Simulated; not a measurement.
# LiTa4O: properties of a relaxed candidate

The task, for LiTa4O: compute bands, density of states and charges.

Computed with an electronic-structure code (DFT PBE, scalar-relativistic, plane waves, PAW, unless a step's input says otherwise).

1 further run of the same task is left out (set aside as unsound or not needed). Runs told in other sessions of the task aren't counted.

### 1 The system as given

Symmetry: F-43m, No. 216, cubic system. The conventional cell has a = 7.700 Å, b = 7.700 Å, c = 7.700 Å, α = 90.00°, β = 90.00°, γ = 90.00°. Li (site symmetry -43m) is surrounded by 12 Ta at 3.19 Å and 4 O at 3.33 Å. Ta (site symmetry 3m) is surrounded by 6 Ta at 2.66 to 2.78 Å and 3 Li at 3.19 Å and 3 O at 3.20 Å. Around O (site symmetry -43m) lie 12 Ta at 3.20 Å and 4 Li at 3.33 Å.

Coordinates:

```xyz
6
Lattice="0.0000 3.8498 3.8498 3.8498 0.0000 3.8498 3.8498 3.8498 0.0000" Properties=species:S:1:pos:R:3 pbc="T T T"
Li    0.0000    0.0000    0.0000
Ta    2.8664    2.8664    4.8331
Ta    2.8664    4.8331    2.8664
Ta    4.8331    2.8664    2.8664
Ta    4.8331    4.8331    4.8331
O     1.9249    1.9249    1.9249
```

The cell was relaxed beforehand at this level, from a database cell with other species swapped in; it is a trial structure. At a tolerance of 0.05 Å it has space group F-43m (No. 216); it has 19.02 Å³/atom, an uncorrected energy of +1.06 eV/atom over the elements.

### 2 Bands, states and charges

Contents of input.yaml:

```yaml
crystal:
  lattice:
    - [0.0, 3.8497509895, 3.8497509895]
    - [3.8497509895, 0.0, 3.8497509895]
    - [3.8497509895, 3.8497509895, 0.0]
  atoms:
    - { symbol: Li, position: [0.0, 0.0, 0.0] }
    - { symbol: Ta, position: [0.6277143506, 0.6277143506, 0.1168569483] }
    - { symbol: Ta, position: [0.6277143506, 0.1168569483, 0.6277143506] }
    - { symbol: Ta, position: [0.1168569483, 0.6277143506, 0.6277143506] }
    - { symbol: Ta, position: [0.6277143506, 0.6277143506, 0.6277143506] }
    - { symbol: O, position: [0.25, 0.25, 0.25] }
basis:
  ecutwfc: 420
kpoints:
  mp_grid: { grid: [8, 8, 8] }
  band_path:
    path:
      - [[0.0, 0.0, 0.0], [-0.5, -0.5, 0.0], [-0.375, -0.375, 0.25]]
      - [[-0.375, 0.0, 0.375], [0.0, 0.0, 0.0], [0.0, 0.0, 0.5], [-0.5, -0.25, 0.25], [-0.5, -0.5, 0.0]]
    npoints: 14
hamiltonian:
  xc: pbe
scf:
  occupations: { method: gaussian, width: 0.1 }
  n_extra_bands: 15
output:
  forces: true
  stress: true
  eigenvalues: true
  populations: true
  dos: { projected: true, de: 0.02, nscf_kmesh: { grid: [10, 10, 10] } }
  bader: true
  write_density: true
  write_potential: true
  elf: true
  volumetric_format: npy
```

On the command line:

```sh
dft run input.yaml --threads 1 --pin off --max-ram 2560MiB --backend cpu --events-out ev --progress --plain --runs-dir out
```

Standard output:

```text
Warning: RAYON_NUM_THREADS=1 ignored (pool sized by the plan → 1); use --threads N
scf.n_extra_bands = 15 over 31 filled bands (N_el = 61.0): the run solves 46 bands
Engine: dft, aarch64-unknown-linux-gnu
Pseudopotentials: kind: paw
Pseudopotential: Li, paw, valence charge 3, recommended cutoff 420 eV (normal), Li.paw
Pseudopotential: Ta, paw, valence charge 13, recommended cutoff 420 eV (normal), Ta.paw
Pseudopotential: O, paw, valence charge 6, recommended cutoff 420 eV (normal), O.paw
Functional definition: PBE
  parameter kappa = 0.804
  parameter beta = 0.06672455060314922
  exchange = pbe_x(kappa = kappa, mu = beta*pi^2/3)
  correlation = pbe_c(beta = beta)
Crystal: 6 atoms, lattice volume = 114.111 Å³
Basis set: ecut = 420 eV, 2229 PW (Γ), exchange–correlation on 80×80×80 points (8 copies of the dense FFT grid, shifted against one another)
Bands: 46, of which v1, the nominal top of the filled ones, is band 31 counted from 1 (30 counted from 0)
Symmetry: 24 space group operations
Space group: F-43m (ITA 216), of the structure as read, at distance tolerance 4.9e-5 Å
k-points: 29 of 512 (time reversal used)
Non-local potential: Li, projectors of the file, l = 0: 3, l = 1: 2, l = 2: 1
Non-local potential: Ta, projectors of the file, l = 0: 3, l = 1: 2, l = 2: 2, l = 3: 1
Non-local potential: O, projectors of the file, l = 0: 2, l = 1: 2, l = 2: 1
PAW form: soft (Blöchl's): semilocal exchange-correlation on the pseudo side does not see the compensation charge
PAW one-centre angular grid: Li, 110 points (default); XC on 64 Gauss nodes
PAW one-centre angular grid: Ta, 590 points (default); XC on 64 Gauss nodes
PAW one-centre angular grid: O, 110 points (default); XC on 64 Gauss nodes
Initial density: superposition of atomic densities (neutral atoms: chi_scale 0, normalization atom), corrected by the library's trained network
Initial wavefunctions: pseudopotential atomic-orbital guess
Functional: x = pbe(κ = 0.804, μ = 0.2195149727645171), c = pbe(β = 0.06672455060314922)
SCF iter   1: F=—  HF=-40492.350816 eV  |F-HF|=—  |Δ(HF+E_count)|=         —  Δρ=1.79e-2  dr2=5.30e-1  ethr=1.77e-3  ⟨swp⟩=5.9  Hψ=5457  notcnv=0  defer=5
preconditioner: auto → Kerker (q_TF=auto, 2.458 Å⁻¹)  [metal: Δε(μ)=0.035 eV  Ē_g=6.356 eV  σ=0.100 eV  W_gap=0.19  n_scr=26 (ndim 8)  ℏωp=18.1 eV  f_vac=0.000  D(μ)=7.03/eV (n_scr^D=64)]
SCF iter   2: F=—  HF=-40492.317332 eV  |F-HF|=—  |Δ(HF+E_count)|=   3.35e-2  Δρ=9.20e-3  dr2=1.60e-1  ethr=8.68e-4  ⟨swp⟩=1.0  Hψ=1567  notcnv=0  defer=10
SCF iter   3: F=—  HF=-40492.302809 eV  |F-HF|=—  |Δ(HF+E_count)|=   1.45e-2  Δρ=7.94e-4  dr2=1.56e-3  ethr=2.63e-4  ⟨swp⟩=1.0  Hψ=1132  notcnv=0  defer=10
SCF iter   4: F=—  HF=-40492.302539 eV  |F-HF|=—  |Δ(HF+E_count)|=   2.70e-4  Δρ=1.90e-4  dr2=8.72e-5  ethr=2.56e-6  ⟨swp⟩=2.0  Hψ=1517  notcnv=0  defer=10
SCF iter   5: F=—  HF=-40492.302522 eV  |F-HF|=—  |Δ(HF+E_count)|=   1.67e-5  Δρ=7.68e-5  dr2=8.03e-6  ethr=1.43e-7  ⟨swp⟩=1.3  Hψ=1180  notcnv=0  defer=10
SCF iter   6: F=—  HF=-40492.302522 eV  |F-HF|=—  |Δ(HF+E_count)|=   2.50e-7  Δρ=1.60e-5  dr2=3.87e-7  ethr=1.32e-8  ⟨swp⟩=2.0  Hψ=1453  notcnv=0  defer=10
SCF iter   7: F=-40492.302522 eV  HF=-40492.302522 eV  |F-HF|=1.44e-8  |Δ(HF+E_count)|=   8.06e-9  Δρ=3.81e-6  dr2=2.91e-8  ethr=1.64e-10  ⟨swp⟩=13.2  Hψ=8267  notcnv=0
SCF 1 converged in 7 iterations: F = -40492.302522 eV  dr2 = 2.91e-8
NSCF: frozen V_eff on 86 k-points
NSCF: frozen V_eff on 47 k-points
SCF converged after 7 iterations
Free energy (F): -40492.302522 eV
Harris-Foulkes:  -40492.302522 eV  (|F-HF|=1.44e-8)
Internal energy: -40492.267055 eV  (E = F + TS)
E sigma→0 (E₀):  -40492.284788 eV
Entropy (-TS):   -0.035466 eV (-5.911 meV/atom)
Fermi energy:    11.683486 eV
--- Per-component energies (eV) ---
  E_band       = -812.882141
  E_kinetic    = 1650.216502
  E_local      = -3984.708788  (includes V_loc(G=0)·N_el)
  E_nonlocal   = 80.160377
  E_hartree    = 1427.094479
  E_xc         = -951.466480
  E_vxc        = -914.998091  (∫ρ·V_xc dr)
  E_paw        = -33764.146744  (= ΣΔE_a)
  E_vpaw       = -497.748889  (= ΣTr[D̂ρ^β])
  E_aug_tail   = 0.002850  (compensation charges beyond the density's cutoff)
  E_ewald      = -4949.419252
  E_smearing   = -0.035466  (= −TS)
  E_closure    = -0.000000  (closes the sum)
  Σ components = -40492.302522   (vs F -40492.302522, Δ=0.00e0)
--- Forces (eV/Å), atoms counted from 1 ---
  atom   1  Li    -0.00000000     0.00000000     0.00000000
  atom   2  Ta     0.00081155     0.00081155    -0.00081155
  atom   3  Ta     0.00081155    -0.00081155     0.00081155
  atom   4  Ta    -0.00081155     0.00081155     0.00081155
  atom   5  Ta    -0.00081155    -0.00081155    -0.00081155
  atom   6  O     -0.00000000     0.00000000    -0.00000000
  max |Σ_I F_I| component: 1.08e-16 eV/Å
--- Stress (GPa, compression-positive) ---
       -0.005059       0.000000       0.000000
        0.000000      -0.005059      -0.000000
       -0.000000      -0.000000      -0.005059
  P = ⅓ Tr σ = -0.0051 GPa (-0.051 kbar)
--- Band table (eV; the first three rows and the last of 29) ---
  k-point 0: bands = ["-55.7852", "-55.5935", "-55.5935", "-55.5935", "-33.0607", "-23.5143", "-22.7373", "-22.7373", "-22.7373", "-22.5020", "-22.5020", "-21.8225", "-21.8225", "-21.8225", "-21.4816", "-21.4816", "-21.4816", "-4.7511", "5.0388", "8.1419", "8.3512", "8.3512", "8.3512", "8.8181", "8.8181", "8.8181", "10.3547", "10.3547", "11.1963", "11.1963", "11.1963", "15.4011", "15.4011", "15.4011", "15.5594", "15.5594", "15.5594", "15.6881", "15.7504", "15.7504", "15.7504", "15.9756", "15.9756", "17.4435", "17.4435", "19.9311"]
  k-point 1: bands = ["-55.7802", "-55.5986", "-55.5935", "-55.5935", "-33.0607", "-23.4717", "-22.7251", "-22.7180", "-22.7180", "-22.4920", "-22.4920", "-21.8471", "-21.8471", "-21.8224", "-21.5503", "-21.4908", "-21.4908", "-4.7484", "5.1981", "8.0550", "8.4360", "8.4360", "8.5122", "8.9142", "8.9142", "8.9564", "10.4208", "10.4208", "11.1350", "11.2288", "11.2288", "14.6926", "14.8279", "14.8279", "15.1306", "15.3034", "15.3034", "15.5284", "15.7111", "15.7111", "16.2053", "16.3188", "16.3188", "17.3980", "17.3980", "19.9234"]
  k-point 2: bands = ["-55.7668", "-55.6124", "-55.5935", "-55.5935", "-33.0607", "-23.3629", "-22.6788", "-22.6744", "-22.6744", "-22.4524", "-22.4524", "-21.9224", "-21.9224", "-21.8223", "-21.7387", "-21.5098", "-21.5098", "-4.7419", "5.5972", "8.0599", "8.6411", "8.6411", "8.7183", "9.1600", "9.1600", "9.3834", "10.6066", "10.6066", "11.0001", "11.3882", "11.3882", "13.6272", "13.9104", "13.9290", "13.9290", "14.6730", "14.6730", "15.4554", "15.6869", "15.6869", "16.4499", "16.4499", "16.4868", "17.1789", "17.1789", "19.9305"]
  k-point 28: bands = ["-55.7142", "-55.6659", "-55.5934", "-55.5934", "-33.0607", "-22.9062", "-22.7304", "-22.5448", "-22.4975", "-22.3404", "-22.2986", "-22.1649", "-22.1610", "-21.9613", "-21.9514", "-21.6489", "-21.6446", "-4.7280", "7.5778", "7.7861", "8.6524", "9.2415", "9.4245", "9.8416", "10.2074", "10.4529", "10.5832", "10.7745", "11.2642", "11.5461", "11.8543", "12.0351", "12.2544", "12.7962", "13.0634", "13.1860", "13.4345", "14.0010", "14.5042", "14.6134", "14.7846", "16.3793", "16.3911", "17.4848", "17.4899", "19.1396"]
--- Löwdin populations: 6 sites ---
  site symbol       q [e]
     0     Li      2.5674
     1     Ta     12.8503
     2     Ta     12.8503
     3     Ta     12.8503
     4     Ta     12.8503
     5      O      6.6581
  spilling = 0.006119 (of n_electrons = 61.000000)
--- Bader charges: 6 sites ---
  site symbol  charge [e]  shift [e]
     0     Li      0.8359     0.0000
     1     Ta      0.0208     0.0000
     2     Ta      0.0208     0.0000
     3     Ta      0.0208     0.0000
     4     Ta      0.0208     0.0000
     5      O     -0.9189     0.0000
  estimated error of the sums over rays = 5.3e-4 e
```

It took 96 s on 1 thread of Arm Neoverse V2, shared host; peak memory 0.52 GiB.

Site by site:

```
atom  Löwdin electrons  Bader charge (e)  Bader volume (Å³)
 Li1              2.57             +0.84                4.0
 Ta2             12.85             +0.02               23.4
 Ta3             12.85             +0.02               23.4
 Ta4             12.85             +0.02               23.4
 Ta5             12.85             +0.02               23.4
  O6              6.66             -0.92               16.4
```

The Löwdin counts miss 0.37 of the 61 electrons, which the atomic orbitals do not span, so they are no charges.

bands.tsv at the labelled points (eV, zero at the Fermi level; the bands nearest the Fermi level):

```tsv
point	band 27	band 28	band 29	band 30	band 31	band 32	band 33	band 34
Γ	-1.33	-1.33	-0.49	-0.49	-0.49	3.72	3.72	3.72
X	-1.18	-0.77	-0.43	0.33	0.45	0.45	1.02	1.08
U	-1.02	-0.64	-0.38	-0.37	-0.22	0.16	0.84	1.21
K	-1.02	-0.64	-0.38	-0.37	-0.22	0.16	0.84	1.21
Γ	-1.33	-1.33	-0.49	-0.49	-0.49	3.72	3.72	3.72
L	-0.69	-0.69	-0.68	-0.02	0.55	0.69	0.69	0.96
W	-1.10	-0.91	-0.42	-0.14	0.17	0.35	0.57	1.11
X	-1.18	-0.77	-0.43	0.33	0.45	0.45	1.02	1.08
```

Counts of states by energy window (eV from the Fermi level), total and by projection:

```
from  to  total  Ta 6s  Ta 5d  O 2p
  -6  -5   1.08   0.63   0.29  0.05
  -5  -4   0.73   0.43   0.17  0.07
  -4  -3   3.82   0.64   1.78  1.17
  -3  -2   6.43   0.58   3.58  2.00
  -2  -1   5.35   0.50   4.05  0.52
  -1   0   7.34   0.41   5.70  0.86
   0   1   3.77   0.32   2.95  0.31
   1   2   6.24   0.58   4.65  0.64
   2   3   4.45   0.43   3.35  0.25
   3   4   5.68   0.28   4.94  0.06
   4   5   3.57   0.08   3.07  0.01
   5   6   5.34   0.27   2.36  0.02
```

A further 36 or so states lie below the table's range.

The maps below are laid out on this run's own conventional cell (a, b, c = 7.700, 7.700, 7.700 Å).

Density in a lattice plane of the grid's cell (edges 7.70 and 7.70 Å, at 0.128 of the third edge), which holds Ta.

Ten even steps from ' ' (0.05 e/Å³) to '@' (4.38 e/Å³):
```
                          ::++##**::            
                        ..++@@@@@@**..          
                        ..**@@%%@@**..          
                          ::**%%##--..          
                            ........  ........  
                                    ..--##%%**::
..                                  ..**@@%%@@**
..                                  ..**@@@@@@++
                                      ::**##++::
    ....                                  ....  
  ::++##**::                                    
..++@@@@@@**..                                  
..**@@%%@@**..                                  
  ::**%%##--..                                  
    ........  ........                          
            ..--##%%**::                        
            ..**@@%%@@**..                      
            ..**@@@@@@++..                      
              ::**##++::                        
                  ....      ....                
```
Columns run along the first of these edges and rows up along the second, over one cell in 24 and 20 even steps from the bottom left corner. Atoms in the plane (fractional): Ta at (0.37, 0.13), Ta at (0.87, 0.63), Ta at (0.13, 0.37), Ta at (0.63, 0.87).

ELF in the same plane.

Ten even steps from '0' (0.08) to '9' (0.73):
```
001111100134269995136752
310000011232397168337986
420001221110296059348986
310024652110059996355443
010136763101012333333321
001125642001334455369995
201112210002478984395069
323211000001368973386179
243100111110025763159996
432320024420002442002323
269995136752001111100134
397168337986310000011232
296059348986420001221110
059996355443310024652110
012333333321010136763101
334455369995001125642001
478984395069201112210002
368973386179323211000001
025763159996243100111110
002442002323432320024420
```
Columns run along the first of these edges and rows up along the second, over one cell in 24 and 20 even steps from the bottom left corner. Atoms in the plane (fractional): Ta at (0.37, 0.13), Ta at (0.87, 0.63), Ta at (0.13, 0.37), Ta at (0.63, 0.87).

Both are smooth fields of the valence electrons: close to the nuclei they are not physical.

Outside the cores ELF peaks at 0.83 in the shell around O, 0.6 Å from O; 0.73 between the atoms, 1.7 Å from Li.

### 3 Variant: symmetry.detect false, occupations.method tetrahedron, width left out

Contents of input.yaml:

```yaml
crystal:
  lattice:
    - [0.0, 3.8497509895, 3.8497509895]
    - [3.8497509895, 0.0, 3.8497509895]
    - [3.8497509895, 3.8497509895, 0.0]
  atoms:
    - { symbol: Li, position: [0.0, 0.0, 0.0] }
    - { symbol: Ta, position: [0.6277143506, 0.6277143506, 0.1168569483] }
    - { symbol: Ta, position: [0.6277143506, 0.1168569483, 0.6277143506] }
    - { symbol: Ta, position: [0.1168569483, 0.6277143506, 0.6277143506] }
    - { symbol: Ta, position: [0.6277143506, 0.6277143506, 0.6277143506] }
    - { symbol: O, position: [0.25, 0.25, 0.25] }
  symmetry: { detect: false }
basis:
  ecutwfc: 420
kpoints:
  mp_grid: { grid: [8, 8, 8] }
hamiltonian:
  xc: pbe
scf:
  occupations: { method: tetrahedron }
output:
  forces: true
  eigenvalues: true
  stress: true
```

On the command line:

```sh
dft run input.yaml --threads 1 --pin off --max-ram 2560MiB --backend cpu --events-out ev --progress --plain --runs-dir out
```

Standard output (excerpt; [...] marks lines left out):

```text
Warning: output.forces, output.stress, relax.cell or npt_langevin: where a Kohn–Sham band that disperses or a degenerate level is filled in part under the method tetrahedron, the forces or the stress that this run publishes need not agree with its energy (scf.occupations.method in the [...]
Warning: RAYON_NUM_THREADS=1 ignored (pool sized by the plan → 1); use --threads N
[...]
[... 5 set-up lines as earlier in the session ...]
[...]
Crystal: 6 atoms, lattice volume = 114.111 Å³
Basis set: ecut = 420 eV, 2229 PW (Γ), exchange–correlation on 80×80×80 points (8 copies of the dense FFT grid, shifted against one another)
Bands: 37, of which v1, the nominal top of the filled ones, is band 31 counted from 1 (30 counted from 0)
Symmetry: 1 space group operations
[...]
SCF converged after 9 iterations
Stability not checked: this state was not tested for a lower state beside it, because cold or Methfessel-Paxton smearing, or corrected tetrahedra, fill the levels in a way that the test cannot read (fill_not_monotonic; see scf.lower_state_search)
Free energy (F): -40492.282576 eV
[...]
E sigma→0 (E₀):  -40492.282576 eV
Entropy (-TS):   -0.001023 eV (-0.170 meV/atom)
Fermi energy:    11.694579 eV
[...]
--- Forces (eV/Å), atoms counted from 1 ---
  atom   1  Li     0.00000904    -0.00000843     0.00000075
  atom   2  Ta    -0.00879734    -0.00879784     0.00879779
  atom   3  Ta    -0.00879675     0.00879719    -0.00879693
  atom   4  Ta     0.00879850    -0.00879822    -0.00879795
  atom   5  Ta     0.00879789     0.00879751     0.00879757
  atom   6  O      0.00001028    -0.00000940     0.00000096
[...]
--- Stress (GPa, compression-positive) ---
        0.036546       0.000011      -0.000100
        0.000011       0.036546       0.000113
       -0.000100       0.000113       0.036546
  P = ⅓ Tr σ = 0.0365 GPa (0.365 kbar)
--- Band table (eV; the first three rows and the last of 260) ---
[...]
```

Run time: 92 s. Hardware: 1 thread of Arm Neoverse V2, shared host; peak memory 0.92 GiB.

```
    run     ending        energy change  pressure (GPa)  gap (eV)  force (eV/Å)  cycles  time
 step 2  converged                    0             0.0      0.00          0.00       7  96 s
variant  converged  +0.4 meV/atom (σ→0)             0.0      0.00          0.02       9  92 s
```

Changing the use of symmetry and smearing hardly moves the energy: +0.4 meV/atom.

### 4 What came out

| quantity | value |
| --- | --- |
| gap | none (metal) |
| states at the Fermi level | 6.60 per eV per cell |
| Bader charges | Li +0.84, Ta +0.02, O -0.92 e |

What this shows: It comes out metallic. Of the projected weight within 0.25 eV of the Fermi level, the largest part is Ta 5d (81 %). Bader charges reach 0.9 e, so charge transfer in this metal is strong. These runs have no spin-orbit coupling; with Ta it would split and shift bands. The final runs have no spin polarisation, so a magnetic state may lie lower.
